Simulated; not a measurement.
# IrRu: which structure is lowest, part 3 of 4

2 trial structures of IrRu are relaxed, then compared.

DFT PBE, scalar-relativistic, plane waves, PAW. The steps go on from the part before.

**7. A loose first relaxation (candidate B)**

Contents of input.yaml:

```yaml
crystal:
  lattice:
    - [1.3481429083, 0.778350671, 4.4257826307]
    - [-1.3481429083, 0.778350671, 4.4257826307]
    - [0.0, -1.556701342, 4.4257826307]
  atoms:
    - { symbol: Ru, position: [0.5, 0.5, 0.5] }
    - { symbol: Ir, position: [0.0, 0.0, 0.0] }
basis:
  ecutwfc: 420
kpoints:
  mp_grid: { grid: [6, 6, 6] }
hamiltonian:
  xc: pbe
scf:
  occupations: { method: gaussian, width: 0.1 }
  lower_state_search: "off"
output:
  forces: true
  stress: true
  eigenvalues: true
relax:
  adjacent_minimum: "off"
  f_tol: 0.04
  max_steps: 70
  cell: { stress_tol: 0.4 }
```

Run with:

```console
dft run input.yaml --threads 1 --pin off --max-ram 2560MiB --backend cpu --events-out ev --progress --plain --runs-dir out
```

The program printed:

```text
Warning: RAYON_NUM_THREADS=1 ignored (pool sized by the plan → 1); use --threads N
basis.fft_grid_basis auto: the FFT boxes are laid along the combinations [[1, 0, -1], [0, 1, -1], [0, 0, 1]] of the cell's own vectors, 2.696, 2.696 and 4.692 Å long. The dense box has 20×20×32 points. Along the cell's own vectors, as sized, it would have 32×32×32, 2.56 times as many. Of the 12 symmetry operations that the crystal satisfies within crystal.symmetry.tolerance (time reversal apart; of a slab, those that keep its plane) the dense box along the cell's own vectors carries 12, and the one as laid loses 8 of those. basis.fft_grid_basis: typed keeps the cell's own vectors: state it where this run's energies or levels are differenced outside the engine with another run's, or held beside a run that keeps those vectors.
Engine: dft, aarch64-unknown-linux-gnu
Pseudopotentials: kind: paw
Pseudopotential: Ru, paw, valence charge 16, recommended cutoff 420 eV (normal), Ru.paw
Pseudopotential: Ir, paw, valence charge 17, recommended cutoff 420 eV (normal), Ir.paw
Functional definition: PBE
  parameter kappa = 0.804
  parameter beta = 0.06672455060314922
  exchange = pbe_x(kappa = kappa, mu = beta*pi^2/3)
  correlation = pbe_c(beta = beta)
Crystal: 2 atoms, lattice volume = 27.865 Å³
Basis set: ecut = 420 eV, 555 PW (Γ), FFT grids on a1−a3, a2−a3, a3, exchange–correlation on 40×40×64 points (8 copies of the dense FFT grid, shifted against one another)
Bands: 21, of which v1, the nominal top of the filled ones, is band 17 counted from 1 (16 counted from 0)
Symmetry: 12 space group operations
Space group: R-3m (ITA 166), of the structure as read, at distance tolerance 3.0e-5 Å
k-points: 32 of 216
Non-local potential: Ru, projectors of the file, l = 0: 3, l = 1: 2, l = 2: 2, l = 3: 1
Non-local potential: Ir, projectors of the file, l = 0: 3, l = 1: 2, l = 2: 2, l = 3: 1
PAW form: soft (Blöchl's): semilocal exchange-correlation on the pseudo side does not see the compensation charge
PAW one-centre angular grid: Ru, 590 points (default); XC on 64 Gauss nodes
PAW one-centre angular grid: Ir, 590 points (default); XC on 64 Gauss nodes
Initial density: superposition of atomic densities (neutral atoms: chi_scale 0, normalization atom), corrected by the library's trained network
Initial wavefunctions: pseudopotential atomic-orbital guess
Functional: x = pbe(κ = 0.804, μ = 0.2195149727645171), c = pbe(β = 0.06672455060314922)
SCF iter   1: F=—  HF=-17813.869579 eV  |F-HF|=—  |Δ(HF+E_count)|=         —  Δρ=1.49e-2  dr2=1.35e-1  ethr=1.77e-3  ⟨swp⟩=4.5  Hψ=2607  notcnv=0
preconditioner: auto → none  [metal: Δε(μ)=0.091 eV  Ē_g=7.694 eV  σ=0.100 eV  W_gap=0.44  n_scr=8 (ndim 8)  ℏωp=29.0 eV  f_vac=0.000  D(μ)=3.32/eV (n_scr^D=42)  sad-step TF]
SCF iter   2: F=—  HF=-17813.866885 eV  |F-HF|=—  |Δ(HF+E_count)|=   2.69e-3  Δρ=1.16e-2  dr2=9.82e-2  ethr=4.09e-4  ⟨swp⟩=1.0  Hψ=928  notcnv=0
SCF iter   3: F=—  HF=-17813.859136 eV  |F-HF|=—  |Δ(HF+E_count)|=   7.75e-3  Δρ=1.44e-3  dr2=4.29e-4  ethr=2.98e-4  ⟨swp⟩=1.0  Hψ=663  notcnv=0
SCF iter   4: F=—  HF=-17813.859205 eV  |F-HF|=—  |Δ(HF+E_count)|=   6.94e-5  Δρ=4.27e-4  dr2=2.38e-5  ethr=1.30e-6  ⟨swp⟩=2.1  Hψ=1006  notcnv=0
SCF iter   5: F=—  HF=-17813.859196 eV  |F-HF|=—  |Δ(HF+E_count)|=   8.79e-6  Δρ=1.13e-4  dr2=2.16e-6  ethr=7.21e-8  ⟨swp⟩=2.0  Hψ=1149  notcnv=0
SCF iter   6: F=-17813.859196 eV  HF=-17813.859196 eV  |F-HF|=1.99e-8  |Δ(HF+E_count)|=   3.59e-7  Δρ=2.08e-5  dr2=5.89e-8  ethr=3.03e-10  ⟨swp⟩=4.0  Hψ=3163  notcnv=0
SCF 1 converged in 6 iterations: F = -17813.859196 eV  dr2 = 5.89e-8
relax step   1: F+E_penalty+E_count = -17813.85919606 eV  Δ(F+E_penalty+E_count) = +0.000e0 eV  max|allowed force component| = 3.366e-29 eV/Å  Δτ_max = 0.0000 Å  P = +6.822 GPa  Ω = 27.865 Å³  (6 SCF iters, dr2 threshold 1.00e-7 eV, accepted)
Crystal: 2 atoms, lattice volume = 29.234 Å³
Initial density: handed on by an earlier stage of this run
Initial wavefunctions: those handed on with the density
iter 1 solved again at ethr=1.23e-5 eV; its pass at ethr=3.10e-3 eV (dr2=4.06e-3 eV) is discarded
SCF iter   1: F=—  HF=-17813.850121 eV  |F-HF|=—  |Δ(HF+E_count)|=         —  Δρ=4.21e-3  dr2=4.10e-3  ethr=1.23e-5  ⟨swp⟩=2.0  Hψ=4009  notcnv=0
preconditioner: auto → none  [metal: Δε(μ)=0.081 eV  Ē_g=7.251 eV  σ=0.100 eV  W_gap=0.41  n_scr=8 (ndim 8)  ℏωp=28.3 eV  f_vac=0.000  D(μ)=3.89/eV (n_scr^D=60)]
SCF iter   2: F=—  HF=-17813.849429 eV  |F-HF|=—  |Δ(HF+E_count)|=   6.92e-4  Δρ=1.72e-3  dr2=4.23e-4  ethr=1.23e-5  ⟨swp⟩=2.2  Hψ=921  notcnv=0
SCF iter   3: F=—  HF=-17813.849420 eV  |F-HF|=—  |Δ(HF+E_count)|=   8.84e-6  Δρ=4.50e-4  dr2=4.92e-5  ethr=1.28e-6  ⟨swp⟩=1.6  Hψ=859  notcnv=0
SCF iter   4: F=—  HF=-17813.849424 eV  |F-HF|=—  |Δ(HF+E_count)|=   3.12e-6  Δρ=6.30e-5  dr2=6.64e-7  ethr=1.49e-7  ⟨swp⟩=2.2  Hψ=970  notcnv=0
iter 5 did not close the SCF: its close was put off for the readings that it lacked (scf_convergence_deferred on its scf_iter line)
SCF iter   5: F=-17813.849424 eV  HF=-17813.849424 eV  |F-HF|=3.86e-8  |Δ(HF+E_count)|=   3.15e-8  Δρ=1.48e-5  dr2=5.00e-8  ethr=2.01e-9  ⟨swp⟩=2.4  Hψ=1072  notcnv=0
SCF iter   6: F=-17813.849424 eV  HF=-17813.849424 eV  |F-HF|=8.22e-10  |Δ(HF+E_count)|=   7.60e-9  Δρ=2.78e-6  dr2=1.19e-9  ethr=1.51e-10  ⟨swp⟩=1.9  Hψ=2029  notcnv=0
SCF 2 converged in 6 iterations: F = -17813.849424 eV  dr2 = 1.19e-9
relax step   2: F+E_penalty+E_count = -17813.84942362 eV  Δ(F+E_penalty+E_count) = +9.772e-3 eV  max|allowed force component| = 2.524e-29 eV/Å  Δτ_max = 0.0000 Å  P = -8.488 GPa  Ω = 29.234 Å³  energy of the carried Pulay correction = -6.701e-4 eV  (6 SCF iters, dr2 threshold 2.00e-7 eV, rejected (line search))
Crystal: 2 atoms, lattice volume = 28.463 Å³
iter 1 solved again at ethr=7.46e-6 eV; its pass at ethr=3.10e-3 eV (dr2=2.46e-3 eV) is discarded
SCF iter   1: F=—  HF=-17813.875123 eV  |F-HF|=—  |Δ(HF+E_count)|=         —  Δρ=2.49e-3  dr2=2.17e-3  ethr=7.46e-6  ⟨swp⟩=2.0  Hψ=3427  notcnv=0
preconditioner: auto → none  [insulator: Δε(μ)=0.109 eV  Ē_g=7.495 eV  σ=0.100 eV  W_gap=0.53  n_scr=8 (ndim 8)  ℏωp=28.7 eV  f_vac=0.000  D(μ)=3.82/eV (n_scr^D=60)  ε∞_Penn≈15.7]
SCF iter   2: F=—  HF=-17813.874870 eV  |F-HF|=—  |Δ(HF+E_count)|=   2.53e-4  Δρ=9.63e-4  dr2=2.72e-4  ethr=6.57e-6  ⟨swp⟩=1.2  Hψ=727  notcnv=0
SCF iter   3: F=—  HF=-17813.874855 eV  |F-HF|=—  |Δ(HF+E_count)|=   1.51e-5  Δρ=2.49e-4  dr2=2.17e-5  ethr=8.24e-7  ⟨swp⟩=1.0  Hψ=672  notcnv=0
SCF iter   4: F=—  HF=-17813.874856 eV  |F-HF|=—  |Δ(HF+E_count)|=   4.56e-7  Δρ=3.53e-5  dr2=1.54e-7  ethr=6.57e-8  ⟨swp⟩=1.1  Hψ=675  notcnv=0
SCF iter   5: F=—  HF=-17813.874860 eV  |F-HF|=—  |Δ(HF+E_count)|=   3.98e-6  Δρ=9.75e-6  dr2=1.31e-8  ethr=4.66e-10  ⟨swp⟩=2.0  Hψ=1176  notcnv=0
SCF iter   6: F=-17813.874860 eV  HF=-17813.874860 eV  |F-HF|=1.82e-11  |Δ(HF+E_count)|=  9.50e-10  Δρ=1.02e-6  dr2=9.82e-11  ethr=3.88e-12  ⟨swp⟩=4.1  Hψ=2408  notcnv=0
SCF 3 converged in 6 iterations: F = -17813.874860 eV  dr2 = 9.82e-11
relax step   3: F+E_penalty+E_count = -17813.87485981 eV  Δ(F+E_penalty+E_count) = -1.566e-2 eV  max|allowed force component| = 3.040e-31 eV/Å  Δτ_max = 0.0000 Å  P = -0.474 GPa  Ω = 28.463 Å³  energy of the carried Pulay correction = -2.964e-4 eV  (6 SCF iters, accepted)
Crystal: 2 atoms, lattice volume = 28.424 Å³
iter 1 solved again at ethr=9.35e-9 eV; its pass at ethr=3.10e-3 eV (dr2=3.09e-6 eV) is discarded
SCF iter   1: F=—  HF=-17813.874955 eV  |F-HF|=—  |Δ(HF+E_count)|=         —  Δρ=1.24e-4  dr2=3.04e-6  ethr=9.35e-9  ⟨swp⟩=3.3  Hψ=3593  notcnv=0
preconditioner: auto → none  [insulator: Δε(μ)=0.112 eV  Ē_g=7.504 eV  σ=0.100 eV  W_gap=0.54  n_scr=8 (ndim 8)  ℏωp=28.7 eV  f_vac=0.000  D(μ)=3.87/eV (n_scr^D=60)  ε∞_Penn≈15.6]
SCF iter   2: F=—  HF=-17813.874959 eV  |F-HF|=—  |Δ(HF+E_count)|=   3.70e-6  Δρ=5.14e-5  dr2=3.17e-7  ethr=9.22e-9  ⟨swp⟩=2.5  Hψ=971  notcnv=0
iter 3 did not close the SCF: its close was put off for the readings that it lacked (scf_convergence_deferred on its scf_iter line)
SCF iter   3: F=-17813.874959 eV  HF=-17813.874959 eV  |F-HF|=1.28e-8  |Δ(HF+E_count)|=   1.06e-9  Δρ=1.20e-5  dr2=2.92e-8  ethr=9.59e-10  ⟨swp⟩=1.0  Hψ=673  notcnv=0
iter 4 did not close the SCF: its close was put off for the readings that it lacked (scf_convergence_deferred on its scf_iter line)
SCF iter   4: F=-17813.874959 eV  HF=-17813.874959 eV  |F-HF|=2.62e-10  |Δ(HF+E_count)|=   1.21e-9  Δρ=1.76e-6  dr2=5.23e-10  ethr=8.83e-11  ⟨swp⟩=2.3  Hψ=1061  notcnv=0
iter 5 did not close the SCF: its close was put off for the readings that it lacked (scf_convergence_deferred on its scf_iter line)
SCF iter   5: F=-17813.874959 eV  HF=-17813.874959 eV  |F-HF|=4.00e-11  |Δ(HF+E_count)|=  6.18e-11  Δρ=4.28e-7  dr2=3.98e-11  ethr=1.58e-12  ⟨swp⟩=2.2  Hψ=956  notcnv=0
SCF iter   6: F=-17813.874959 eV  HF=-17813.874959 eV  |F-HF|=7.28e-12  |Δ(HF+E_count)|=  1.82e-11  Δρ=6.53e-8  dr2=7.45e-13  ethr=1.00e-12  ⟨swp⟩=1.0  Hψ=1472  notcnv=0
SCF 4 converged in 6 iterations: F = -17813.874959 eV  dr2 = 7.45e-13
relax step   4: F+E_penalty+E_count = -17813.87495885 eV  Δ(F+E_penalty+E_count) = -9.905e-5 eV  max|allowed force component| = 2.104e-29 eV/Å  Δτ_max = 0.0000 Å  P = -0.026 GPa  Ω = 28.424 Å³  energy of the carried Pulay correction = -2.770e-4 eV  (6 SCF iters, dr2 threshold 2.00e-7 eV, accepted)
Initial wavefunctions: pseudopotential atomic-orbital guess (no wavefunctions were taken with the density)
iter 1 solved again at ethr=9.96e-9 eV; its pass at ethr=3.10e-3 eV (dr2=3.29e-6 eV) is discarded
SCF iter   1: F=—  HF=-17813.875178 eV  |F-HF|=—  |Δ(HF+E_count)|=         —  Δρ=2.18e-4  dr2=4.51e-7  ethr=9.96e-9  ⟨swp⟩=3.1  Hψ=4670  notcnv=0
SCF iter   2: F=—  HF=-17813.875199 eV  |F-HF|=—  |Δ(HF+E_count)|=   2.02e-5  Δρ=1.08e-4  dr2=1.00e-7  ethr=1.37e-9  ⟨swp⟩=1.0  Hψ=672  notcnv=0
SCF iter   3: F=—  HF=-17813.875204 eV  |F-HF|=—  |Δ(HF+E_count)|=   5.30e-6  Δρ=7.46e-6  dr2=2.39e-9  ethr=3.04e-10  ⟨swp⟩=2.0  Hψ=1165  notcnv=0
iter 4 did not close the SCF: its close was put off for the readings that it lacked (scf_convergence_deferred on its scf_iter line)
SCF iter   4: F=-17813.875204 eV  HF=-17813.875204 eV  |F-HF|=5.17e-10  |Δ(HF+E_count)|=   2.15e-8  Δρ=1.31e-6  dr2=9.24e-11  ethr=7.25e-12  ⟨swp⟩=2.4  Hψ=1084  notcnv=0
iter 5 did not close the SCF: its close was put off for the readings that it lacked (scf_convergence_deferred on its scf_iter line)
SCF iter   5: F=-17813.875204 eV  HF=-17813.875204 eV  |F-HF|=3.64e-12  |Δ(HF+E_count)|=  5.42e-10  Δρ=1.16e-7  dr2=2.76e-12  ethr=1.00e-12  ⟨swp⟩=1.0  Hψ=672  notcnv=0
SCF iter   6: F=-17813.875204 eV  HF=-17813.875204 eV  |F-HF|=0.00e0  |Δ(HF+E_count)|=  3.64e-12  Δρ=4.05e-8  dr2=3.77e-13  ethr=1.00e-12  ⟨swp⟩=1.3  Hψ=1496  notcnv=0
SCF 5 converged in 6 iterations: F = -17813.875204 eV  dr2 = 3.77e-13
relax step   5: F+E_penalty+E_count = -17813.87520386 eV  Δ(F+E_penalty+E_count) = -2.450e-4 eV  max|allowed force component| = 2.104e-29 eV/Å  Δτ_max = 0.0000 Å  P = -0.042 GPa  Ω = 28.424 Å³  stress off target by 5.38e-2 GPa  SCF on the basis re-selected at this cell (its energy is not comparable with the rows above)  (6 SCF iters)
basis re-selected at this cell: Δ(F+E_penalty+E_count) = -2.450e-4 eV, ΔP = -0.016 GPa vs the last step (what re-selecting the basis moved, of the pressure what is left beyond the Pulay correction that the steps carried, after the strain that the cell walked since its last selection, with what the two solves' SCF thresholds leave and, on support functions, any second-order correction that the steps lacked; it is no measure of the basis error at this ecutwfc). This SCF's stress stands 5.38e-2 GPa from its target on what of the cell is left free (relax.cell.stress_tol is 4.00e-1 GPa) and its largest allowed force component is 2.10e-29 eV/Å (relax.f_tol is 4.00e-2 eV/Å): within both
SCF converged after 6 iterations
Free energy (F): -17813.875204 eV
Harris-Foulkes:  -17813.875204 eV  (|F-HF|=0.00e0)
Internal energy: -17813.855875 eV  (E = F + TS)
E sigma→0 (E₀):  -17813.865539 eV
Entropy (-TS):   -0.019329 eV (-9.664 meV/atom)
Fermi energy:    23.875556 eV
--- Per-component energies (eV) ---
  E_band       = -157.388408
  E_kinetic    = 1135.588332
  E_local      = -2377.285360  (includes V_loc(G=0)·N_el)
  E_nonlocal   = 415.930064
  E_hartree    = 830.287155
  E_xc         = -458.098887
  E_vxc        = -538.768418  (∫ρ·V_xc dr)
  E_paw        = -12684.075459  (= ΣΔE_a)
  E_vpaw       = -453.427213  (= ΣTr[D̂ρ^β])
  E_aug_tail   = -0.000114  (compensation charges beyond the density's cutoff)
  E_ewald      = -4676.201606
  E_smearing   = -0.019329  (= −TS)
  E_closure    = 0.000000  (closes the sum)
  Σ components = -17813.875204   (vs F -17813.875204, Δ=0.00e0)
--- Forces (eV/Å), atoms counted from 1 ---
  atom   1  Ru     0.00000000    -0.00000000     0.00000000
  atom   2  Ir    -0.00000000     0.00000000    -0.00000000
  max |Σ_I F_I| component: 2.52e-29 eV/Å
--- Stress (GPa, compression-positive) ---
       -0.053780       0.000000      -0.000000
        0.000000      -0.053780       0.000000
       -0.000000       0.000000      -0.019347
  P = ⅓ Tr σ = -0.0423 GPa (-0.423 kbar)
--- Band table (eV; the first three rows and the last of 32) ---
  k-point 0: bands = ["-68.6601", "-49.2162", "-25.6191", "-25.2181", "-25.2181", "-19.1981", "-18.8112", "-18.8112", "14.2640", "17.2030", "20.4166", "20.4166", "20.8928", "20.9502", "20.9502", "23.2843", "23.2843", "24.0967", "25.1967", "25.1967", "32.4879"]
  k-point 1: bands = ["-68.6497", "-49.1923", "-25.5942", "-25.3650", "-25.2535", "-19.1829", "-18.9873", "-18.8530", "15.3193", "18.0042", "19.7796", "20.2468", "21.1074", "21.3125", "21.4800", "21.8101", "22.7237", "23.5100", "24.7958", "28.2621", "32.4276"]
  k-point 2: bands = ["-68.6290", "-49.1442", "-25.6518", "-25.5444", "-25.3236", "-19.3306", "-19.1523", "-18.9355", "17.2669", "18.6145", "19.2374", "19.6126", "20.7099", "21.0106", "21.9026", "22.8592", "23.9410", "24.3472", "24.5752", "30.1909", "34.1571"]
  k-point 31: bands = ["-68.6600", "-49.2168", "-25.5959", "-25.2178", "-25.2178", "-19.2400", "-18.8123", "-18.8123", "15.5331", "17.6605", "20.0834", "20.7105", "20.8097", "20.8097", "21.5875", "21.5875", "23.1791", "23.1791", "23.5947", "23.5947", "38.0596"]
--- Relaxed structure (4 steps of the walk, 3 accepted, 1 SCFs on fresh bases) ---
  F+E_penalty+E_count = -17813.87520386 eV   max|allowed force component| = 2.104e-29 eV/Å   (the final SCF, on the basis selected at the relaxed cell)
  cell:  # Å, volume = 28.4237 Å³
    - [1.3628365027893063, 0.7868340217468541, 4.417766581592853]
    - [-1.3628365027893063, 0.7868340217468541, 4.417766581592853]
    - [3.336687801813182e-34, -1.5736680434937083, 4.417766581592853]
  atoms:
    - { symbol: Ru, position: [0.5, 0.5, 0.5] }
    - { symbol: Ir, position: [-3.793392742690546e-35, 9.685404632186512e-36, 2.711528987706091e-35] }
```

Wall time 5.6 s (1 thread of Arm Neoverse V2, shared host); peak memory 0.3 GiB.

The steps of the relaxation:

| step | E - E(step 1) (eV/cell) | largest force component (eV/Å) | pressure (GPa) | volume (Å³) |
| --- | --- | --- | --- | --- |
| 1 | 0.0000 | 0.0000 | 6.82 | 27.86 |
| 2 | 0.0098 | 0.0000 | -8.49 | 29.23 |
| 3 | -0.0157 | 0.0000 | -0.47 | 28.46 |
| 4 | -0.0158 | 0.0000 | -0.03 | 28.42 |
| 5 | -0.0160 | 0.0000 | -0.04 | 28.42 |

Step 1 is the start. Step 5 repeats the geometry before it on a plane-wave basis chosen anew for that cell, so its energy need not be comparable with the rows above. Step 2 was tried and not accepted.

Lengths and angles in the start's conventional setting:

|  | before | after | change |
| --- | --- | --- | --- |
| a (Å) | 2.696 | 2.726 | +1.1 % |
| b (Å) | 2.696 | 2.726 | +1.1 % |
| c (Å) | 13.277 | 13.253 | -0.2 % |
| volume (Å³/atom) | 13.93 | 14.21 | +2.0 % |
| shortest distance (Å) | 2.696 | 2.712 | +0.6 % |
| space group (0.01 Å) | R-3m | R-3m | same |

Forces and stress were held to the start's 12 operations: a distortion of lower symmetry was not tested.

[end of part 3 of 4]
